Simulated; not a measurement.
Program: an electronic-structure code.

Input:

```yaml
crystal:
  lattice:
    - [-4.805027, -2.774184, 4.372084]
    - [4.805027, -2.774184, 4.372084]
    - [0.0, 5.548368, 4.372084]
  atoms:
    - { symbol: Al, position: [0.1477151, 0.1594949, 0.1453605] }
    - { symbol: Al, position: [0.3540132, 0.352856, 0.3581993] }
    - { symbol: Al, position: [0.6480459, 0.6516987, 0.6542755] }
    - { symbol: Al, position: [0.8562359, 0.8474497, 0.8536839] }
    - { symbol: O, position: [0.3974857, 0.6046458, 0.7460399] }
    - { symbol: O, position: [0.4001737, 0.2525917, 0.5964755] }
    - { symbol: O, position: [0.594814, 0.7447634, 0.4070776] }
    - { symbol: O, position: [0.2523852, 0.6024717, 0.4044046] }
    - { symbol: O, position: [0.5973985, 0.403019, 0.2533355] }
    - { symbol: Al, position: [0.6470182, 0.6468188, 0.1482083] }
    - { symbol: Al, position: [0.849734, 0.8598234, 0.3495298] }
    - { symbol: Al, position: [0.147469, 0.1438289, 0.6474855] }
    - { symbol: Al, position: [0.348155, 0.3531879, 0.8452786] }
    - { symbol: O, position: [0.9024837, 0.0984193, 0.7453941] }
    - { symbol: O, position: [0.8995398, 0.7489683, 0.6025335] }
    - { symbol: O, position: [0.1024995, 0.2593343, 0.4016902] }
    - { symbol: O, position: [0.249265, 0.9011973, 0.6032132] }
    - { symbol: O, position: [0.7514988, 0.0909753, 0.4074989] }
    - { symbol: O, position: [0.1015521, 0.9063627, 0.2539404] }
    - { symbol: Al, position: [0.6524783, 0.1477919, 0.6403098] }
    - { symbol: Al, position: [0.8456001, 0.3518655, 0.8534738] }
    - { symbol: Al, position: [0.1461035, 0.6450102, 0.1427154] }
    - { symbol: Al, position: [0.3528551, 0.8512577, 0.344767] }
    - { symbol: O, position: [0.896511, 0.5982066, 0.2410395] }
    - { symbol: O, position: [0.9083853, 0.2453326, 0.1014173] }
    - { symbol: O, position: [0.1087957, 0.7523144, 0.903319] }
    - { symbol: O, position: [0.2571005, 0.4003858, 0.0946957] }
    - { symbol: O, position: [0.7509638, 0.5995978, 0.8978905] }
    - { symbol: O, position: [0.0998225, 0.4039065, 0.7540791] }
    - { symbol: Al, position: [0.1497218, 0.6495854, 0.6433603] }
    - { symbol: Al, position: [0.3523862, 0.8510394, 0.8574473] }
    - { symbol: Al, position: [0.6433231, 0.1435892, 0.1545765] }
    - { symbol: Al, position: [0.8451435, 0.3571899, 0.3457224] }
    - { symbol: O, position: [0.4015234, 0.0995134, 0.252] }
    - { symbol: O, position: [0.4041567, 0.7513509, 0.0992897] }
    - { symbol: O, position: [0.5981367, 0.2501732, 0.9063837] }
    - { symbol: O, position: [0.7510825, 0.9001663, 0.0964904] }
    - { symbol: O, position: [0.2518985, 0.0873141, 0.9076618] }
    - { symbol: O, position: [0.5914126, 0.8991769, 0.7507909] }
total_charge: -2
basis:
  ecutwfc: 420.0
kpoints:
  mp_grid: { grid: [2, 2, 2] }
hamiltonian:
  xc: pbesol
  pseudopotentials: { kind: paw, paw: { folder: soft_1 } }
scf:
  occupations: { method: gaussian, width: 0.05 }
  lower_state_search: "off"
  max_iter: 54
neb:
  images: 3
  f_tol: 0.05
  max_iterations: 8
  order_check: false
  final_atoms:
    - { symbol: Al, position_ang: [0.1479040141, 0.1479040141, 0.1479040141] }
    - { symbol: Al, position_ang: [0.3520960335, 0.3520960335, 0.3520960335] }
    - { symbol: Al, position_ang: [0.6479040616, 0.6479040616, 0.6479040616] }
    - { symbol: Al, position_ang: [0.8520960811, 0.8520960811, 0.8520960811] }
    - { symbol: O, position_ang: [0.4030728083, 0.5969273172, 0.750000041] }
    - { symbol: O, position_ang: [0.403072801, 0.2500000439, 0.596927274] }
    - { symbol: O, position_ang: [0.5969272942, 0.7500000512, 0.4030728211] }
    - { symbol: O, position_ang: [0.2500000311, 0.596927297, 0.4030727908] }
    - { symbol: O, position_ang: [0.5969272869, 0.403072778, 0.2500000541] }
    - { symbol: Al, position_ang: [0.6479040313, 0.6479040313, 0.1479040747] }
    - { symbol: Al, position_ang: [0.8520960507, 0.8520960507, 0.3520960941] }
    - { symbol: Al, position_ang: [0.1479040444, 0.1479040444, 0.647904001] }
    - { symbol: Al, position_ang: [0.3520960638, 0.3520960638, 0.8520960204] }
    - { symbol: O, position_ang: [0.7500000641, 0.4030727981, 0.5969273043] }
    - { symbol: O, position_ang: [0.9030728182, 0.7500000612, 0.5969273346] }
    - { symbol: O, position_ang: [0.0969272769, 0.2500000339, 0.4030727605] }
    - { symbol: O, position_ang: [0.2500000411, 0.9030728211, 0.5969273043] }
    - { symbol: O, position_ang: [0.7500000541, 0.096927274, 0.4030727908] }
    - { symbol: O, position_ang: [0.0969272639, 0.9030728009, 0.2500000541] }
    - { symbol: Al, position_ang: [0.6479040645, 0.1479040415, 0.6479040313] }
    - { symbol: Al, position_ang: [0.8520960839, 0.3520960609, 0.8520960507] }
    - { symbol: Al, position_ang: [0.1479040112, 0.6479040342, 0.1479040444] }
    - { symbol: Al, position_ang: [0.3520960306, 0.8520960536, 0.3520960638] }
    - { symbol: O, position_ang: [0.9030727981, 0.596927284, 0.2500000844] }
    - { symbol: O, position_ang: [0.9030727908, 0.2500000108, 0.0969273174] }
    - { symbol: O, position_ang: [0.0969273044, 0.7500000844, 0.9030727778] }
    - { symbol: O, position_ang: [0.2500000136, 0.4030727707, 0.0969272871] }
    - { symbol: O, position_ang: [0.7500000815, 0.5969273245, 0.9030728081] }
    - { symbol: O, position_ang: [0.0969272971, 0.4030728111, 0.7500000107] }
    - { symbol: Al, position_ang: [0.1479040415, 0.6479040645, 0.6479040313] }
    - { symbol: Al, position_ang: [0.3520960609, 0.8520960839, 0.8520960507] }
    - { symbol: Al, position_ang: [0.6479040342, 0.1479040112, 0.1479040444] }
    - { symbol: Al, position_ang: [0.8520960536, 0.3520960306, 0.3520960638] }
    - { symbol: O, position_ang: [0.4030727808, 0.0969272667, 0.2500000238] }
    - { symbol: O, position_ang: [0.4030727678, 0.7500000337, 0.0969273174] }
    - { symbol: O, position_ang: [0.5969273273, 0.2500000614, 0.9030727778] }
    - { symbol: O, position_ang: [0.7500000309, 0.9030727879, 0.0969273477] }
    - { symbol: O, position_ang: [0.2500000642, 0.0969273072, 0.9030727475] }
    - { symbol: O, position_ang: [0.5969273143, 0.9030728284, 0.7500000713] }
```

Run as:

```bash
$ dft run input.yaml --threads 2 --pin off --max-ram 5120MiB --backend cpu --events-out ev --progress --plain --runs-dir out
```

Does this input run?

The program refused the input.

```
Error: 39 input errors — fix all and re-run
  1. invalid value for `neb.final_atoms`: atom 0 takes position alone, and under basis.gaussian position_ang alone
  2. invalid value for `neb.final_atoms`: atom 1 takes position alone, and under basis.gaussian position_ang alone
  3. invalid value for `neb.final_atoms`: atom 2 takes position alone, and under basis.gaussian position_ang alone
  4. invalid value for `neb.final_atoms`: atom 3 takes position alone, and under basis.gaussian position_ang alone
  5. invalid value for `neb.final_atoms`: atom 4 takes position alone, and under basis.gaussian position_ang alone
  6. invalid value for `neb.final_atoms`: atom 5 takes position alone, and under basis.gaussian position_ang alone
  7. invalid value for `neb.final_atoms`: atom 6 takes position alone, and under basis.gaussian position_ang alone
[...]
 37. invalid value for `neb.final_atoms`: atom 36 takes position alone, and under basis.gaussian position_ang alone
 38. invalid value for `neb.final_atoms`: atom 37 takes position alone, and under basis.gaussian position_ang alone
 39. invalid value for `neb.final_atoms`: atom 38 takes position alone, and under basis.gaussian position_ang alone
```

Cost: the PBEsol path search behind this (39 atoms in its input) lasted 0.03 s of wall time on 2 threads of Arm Neoverse V1. The host was shared, so the time is rough. The program was a development build.
